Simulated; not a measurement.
# C: random displacements, part 2 of 2

Aim: for C, see what random moves of the atoms cost.

DFT PBE, scalar-relativistic, plane waves, PAW. Earlier steps stand in the parts before.

### Step 10. Changing settings: pseudopotentials.kind nc, pseudopotentials.accuracy standard, ecutwfc left out

A COD entry behind a cell of this session may itself be a prediction, so a difference from it is no test against experiment.

File input.yaml:

```yaml
crystal:
  lattice:
    - [2.2653502579, -0.103998376, 0.0674944761]
    - [-1.2227403645, 2.2653680126, -0.0778778946]
    - [0.2226011567, -0.1680617738, 8.5245960698]
  atoms:
    - { symbol: C, position: [0.0706026616, 0.1929672526, 0.1112415646] }
    - { symbol: C, position: [-0.0756444615, -0.1304587408, 0.5428678501] }
    - { symbol: C, position: [-0.0132313087, 0.1030365678, 0.4027357577] }
    - { symbol: C, position: [0.0355864016, 0.0109908465, 0.91834662] }
    - { symbol: C, position: [0.3134916307, 0.5111864328, 0.1692840045] }
    - { symbol: C, position: [0.6474095676, 0.2919115553, 0.6727529251] }
    - { symbol: C, position: [0.3697489094, 0.719528315, 0.3608476729] }
    - { symbol: C, position: [0.6520365994, 0.3008377709, 0.8219236052] }
kpoints:
  mp_grid: { grid: [12, 12, 4] }
hamiltonian:
  xc: pbe
  pseudopotentials: { kind: nc, accuracy: standard }
scf:
  occupations: { method: gaussian, width: 0.05 }
output:
  forces: true
  eigenvalues: true
  stress: true
```

Launch:

```bash
$ dft run input.yaml --threads 2 --pin off --max-ram 5120MiB --backend cpu --events-out ev --progress --plain --runs-dir out
```

What it wrote, cut to the lines that bear on the results:

```text
Warning: RAYON_NUM_THREADS=2 ignored (pool sized by the plan → 2); use --threads N
[...]
Pseudopotentials: kind: nc
Pseudopotential: C, nc, valence charge 4, recommended cutoff 1115.666836 eV (normal), C.nc.paw (PseudoDojo's, or run here from an input of PseudoDojo's; its table is named by hamiltonian.pseudopotentials.accuracy)
Functional definition: PBE
[...]
Crystal: 8 atoms, lattice volume = 42.615 Å³
Basis set: ecut = 1115.666836 eV, 3597 PW (Γ), exchange–correlation on 50×60×192 points (8 copies of the dense FFT grid, shifted against one another)
Bands: 24, of which v1, the nominal top of the filled ones, is band 16 counted from 1 (15 counted from 0)
Symmetry: 1 space group operations
Space group: P1 (ITA 1), of the structure as read, at distance tolerance 3.5e-5 Å
k-points: 292 of 576 (time reversal used)
[...]
SCF converged after 13 iterations
Free energy (F): -1277.693957 eV
[...]
E sigma→0 (E₀):  -1277.693259 eV
Entropy (-TS):   -0.001395 eV (-0.174 meV/atom)
Fermi energy:    15.462303 eV
[...]
--- Forces (eV/Å), atoms counted from 1 ---
  atom   1  C    -22.01744710   -86.34410568   -65.01537448
  atom   2  C      0.46964363     2.10812630    16.60209095
  atom   3  C      8.46610342     0.55803183    -0.02948160
  atom   4  C     -2.48451148    -0.06144375    -3.07491205
  atom   5  C     21.96607722    86.77864330    62.32247219
  atom   6  C     -0.21097126    -1.18652229   -14.61737573
  atom   7  C     -7.62031705    -3.05404882    -8.84798464
  atom   8  C      1.43147999     1.20150122    12.66071491
[...]
--- Stress (GPa, compression-positive) ---
      160.855544      93.611683      35.919966
       93.611683     274.188826     139.067017
       35.919966     139.067017     142.874405
  P = ⅓ Tr σ = 192.6396 GPa (1926.396 kbar)
--- Band table (eV; the first three rows and the last of 292) ---
[... band rows left out ...]
[...]
```

Run time: 2.1 min. Hardware: 2 threads of Intel Xeon at 2.50GHz (Skylake/Cascade Lake), shared host; peak memory 0.91 GiB.

```tsv
run	ending	energy change	pressure (GPa)	gap (eV)	force (eV/Å)	cycles	time
step 9	converged	-	190.9	0.00	108.95	8	33 s
variant	converged	not comparable	192.6	0.00	110.30	13	2.1 min
```

Total energies don't compare across a change of potentials; the pressure goes from 190.9 to 192.6 GPa and the largest force goes from 108.95 to 110.30 eV/Å. The cutoff changed too. Cost: 13 SCF cycles against 8, 2.1 min against 33 s.

### Step 11. rms move = 0.275 Å

File input.yaml:

```yaml
crystal:
  lattice:
    - [2.5110630683, -0.0050516534, 0.1272425315]
    - [-1.2599063942, 2.1910942086, -0.034643555]
    - [0.4196541155, 0.1103551555, 8.20797597]
  atoms:
    - { symbol: C, position: [-0.0198761441, -0.0413538028, 0.0788159274] }
    - { symbol: C, position: [-0.0216622168, -0.1365246167, 0.6212300157] }
    - { symbol: C, position: [-0.0436961145, 0.0156934664, 0.4079806596] }
    - { symbol: C, position: [0.1076016267, 0.0862942127, 0.9149052437] }
    - { symbol: C, position: [0.2185470928, 0.5500568415, 0.1616450584] }
    - { symbol: C, position: [0.7450057253, 0.4654911413, 0.6185997776] }
    - { symbol: C, position: [0.373325511, 0.6679033502, 0.3346168092] }
    - { symbol: C, position: [0.6407545195, 0.3924394074, 0.8622065084] }
basis:
  ecutwfc: 420
kpoints:
  mp_grid: { grid: [12, 12, 4] }
hamiltonian:
  xc: pbe
scf:
  occupations: { method: gaussian, width: 0.05 }
output:
  forces: true
  stress: true
  eigenvalues: true
```

Launch:

```bash
$ dft run input.yaml --threads 2 --pin off --max-ram 5120MiB --backend cpu --events-out ev --progress --plain --runs-dir out
```

What it wrote, cut to the lines that bear on the results:

```text
[...]
SCF converged after 8 iterations
Free energy (F): -1979.148757 eV
[...]
E sigma→0 (E₀):  -1979.148113 eV
Entropy (-TS):   -0.001287 eV (-0.161 meV/atom)
Fermi energy:    14.370902 eV
[...]
--- Forces (eV/Å), atoms counted from 1 ---
  atom   1  C     -1.55310851    -2.29687312     9.15122520
  atom   2  C     10.96368943   100.59454773    -2.89319812
  atom   3  C      4.26315927    -0.03506472    -3.11132924
  atom   4  C    -13.58518798    -9.03881731    -0.74450892
  atom   5  C      3.12526211     4.85215394    -3.77972491
  atom   6  C    -12.23736233  -100.52129673     3.08169128
  atom   7  C     -5.55255000    -1.44779956     3.39337412
  atom   8  C     14.57616268     7.89338649    -5.09758853
[...]
--- Stress (GPa, compression-positive) ---
       51.620077      33.877340     -30.262451
       33.877346     331.873865      -0.545527
      -30.262497      -0.545530      61.784436
  P = ⅓ Tr σ = 148.4261 GPa (1484.261 kbar)
--- Band table (eV; the first three rows and the last of 292) ---
  k-point 0: bands = ["-8.8096", "-7.1635", "-6.2666", "-2.7156", "-0.2171", "4.9872", "5.6832", "7.1859", "7.7936", "9.9436", "10.6805", "11.4424", "13.3729", "13.7050", "14.9224", "15.5392", "15.8474", "16.1298", "17.2364", "18.0042", "19.7314", "20.3751", "21.2111", "21.5777"]
[...]
```

It took 38 s on 2 threads of Intel Xeon at 2.50GHz (Skylake/Cascade Lake), shared host; peak memory 0.58 GiB.

### Step 12. Changed: mp_grid.grid [8, 8, 3], dispersion d3bjatm, n_extra_bands 4

input.yaml, as its differences from that of step 11:

```diff
@@ -17,10 +17,12 @@
 kpoints:
-  mp_grid: { grid: [12, 12, 4] }
+  mp_grid: { grid: [8, 8, 3] }
 hamiltonian:
   xc: pbe
+  dispersion: d3bjatm
 scf:
   occupations: { method: gaussian, width: 0.05 }
+  n_extra_bands: 4
 output:
   forces: true
+  eigenvalues: true
   stress: true
-  eigenvalues: true
```

Launch:

```bash
$ dft run input.yaml --threads 2 --pin off --max-ram 5120MiB --backend cpu --events-out ev --progress --plain --runs-dir out
```

What it wrote, cut to the lines that bear on the results:

```text
Warning: RAYON_NUM_THREADS=2 ignored (pool sized by the plan → 2); use --threads N
scf.n_extra_bands = 4 over 16 filled bands (N_el = 32.0): the run solves 20 bands
[...]
Pseudopotentials: kind: paw
Pseudopotential: C, paw, valence charge 4, recommended cutoff 420 eV (normal), C.paw
Functional definition: PBE
[...]
Crystal: 8 atoms, lattice volume = 44.983 Å³
Basis set: ecut = 420 eV, 883 PW (Γ), exchange–correlation on 36×36×120 points (8 copies of the dense FFT grid, shifted against one another)
Bands: 20, of which v1, the nominal top of the filled ones, is band 16 counted from 1 (15 counted from 0)
Symmetry: 1 space group operations
Space group: P1 (ITA 1), of the structure as read, at distance tolerance 3.6e-5 Å
k-points: 98 of 192 (time reversal used)
[...]
SCF iter   1: F=—  HF=-1981.027873 eV  |F-HF|=—  |Δ(HF+E_count)|=         —  Δρ=3.79e-2  dr2=3.82e0  ethr=1.77e-3  ⟨swp⟩=6.3  Hψ=10764  notcnv=0
[...]
Fermi energy:    14.438723 eV
[...]
--- Forces (eV/Å), atoms counted from 1 ---
  atom   1  C     -1.57054659    -2.31030498     9.10122703
  atom   2  C     10.78805633   100.44372688    -2.95239514
  atom   3  C      4.28943035    -0.01777490    -3.15501410
  atom   4  C    -13.53193561    -8.94816313    -0.73419754
  atom   5  C      3.14460265     4.86094697    -3.78540353
  atom   6  C    -12.11354774  -100.45117923     3.19389351
  atom   7  C     -5.58697651    -1.38578927     3.39566902
  atom   8  C     14.58086435     7.80849956    -5.06375847
[...]
--- Stress (GPa, compression-positive) ---
       47.417999      35.328880     -29.787877
       35.328870     327.869718      -0.527747
      -29.787877      -0.527773      56.480259
  P = ⅓ Tr σ = 143.9227 GPa (1439.227 kbar)
--- Band table (eV; the first three rows and the last of 98) ---
  k-point 0: bands = ["-8.8004", "-7.1610", "-6.2750", "-2.7136", "-0.2188", "4.9855", "5.6715", "7.1827", "7.7962", "9.9489", "10.6866", "11.4228", "13.3800", "13.7135", "14.9287", "15.5443", "15.8524", "16.1306", "17.2433", "18.0083"]
[...]
```

Run time: 15 s. Hardware: 2 threads of Intel Xeon at 2.50GHz (Skylake/Cascade Lake), shared host; peak memory 0.38 GiB.

```tsv
run	ending	energy change	pressure (GPa)	gap (eV)	force (eV/Å)	cycles	time
step 11	converged	0	148.4	0.00	101.31	8	38 s
variant	converged	-180.4 meV/atom (offset of the dispersion model)	143.9	0.00	101.23	9	15 s
```

Changing the k-point mesh, dispersion term and band count moves the energy by -180.4 meV/atom, and the pressure goes from 148.4 to 143.9 GPa and the largest force goes from 101.31 to 101.23 eV/Å. Cost: 9 SCF cycles against 8, 15 s against 38 s.

### Step 13. Results of the scan

The scan, with free energies counted from the undisturbed cell:

```tsv
rms move (Å)	ΔE (meV/atom)	largest force (eV/Å)	shortest distance (Å)	pressure (GPa)	gap on the mesh (eV)
0.000	0.0	0.00	1.54	0.0	4.54
0.085	500.7	5.49	1.43	-21.3	0.51
0.117	226.3	6.35	1.41	8.1	1.89
0.275	3405.2	101.31	0.88	148.4	0.00
0.317	4035.5	108.95	0.86	190.9	0.00
0.416	2084.2	9.56	1.22	54.5	0.00
```

Where the gap reads zero, the mesh chosen for the insulator is on the coarse side.

### Step 14. Outcome

What follows sums up all 2 parts.

| quantity | value |
| --- | --- |
| costliest cell | 4035.5 meV/atom at an rms move of 0.317 Å |
| step 5, run with xc lda (against step 4) | converged; the pressure goes from 8.1 to -6.6 GPa; the largest force goes from 6.35 to 6.25 eV/Å |
| step 8, run with occupations.method methfessel_paxton, occupations.width 0.005 (against step 7) | 0.0 meV/atom |
| step 10, run with pseudopotentials.kind nc, pseudopotentials.accuracy standard, ecutwfc left out (against step 9) | converged; the pressure goes from 190.9 to 192.6 GPa; the largest force goes from 108.95 to 110.30 eV/Å |
| step 12, run with mp_grid.grid [8, 8, 3], dispersion d3bjatm, n_extra_bands 4 (against step 11) | -180.4 meV/atom; the pressure goes from 148.4 to 143.9 GPa; the largest force goes from 101.31 to 101.23 eV/Å |

The cost runs from 226.3 to 4035.5 meV/atom. Energy over the square of the rms move lies between 12.1 and 69.8 eV/Å² per atom; a harmonic solid under isotropic random moves would keep it roughly constant, while strain and close contacts change it. The gap on the mesh, 4.54 eV at the start, reads zero at rms move = 0.275. Where forces pass 15 eV/Å atoms stand far too close, the PAW spheres overlap strongly and those numbers are rough.
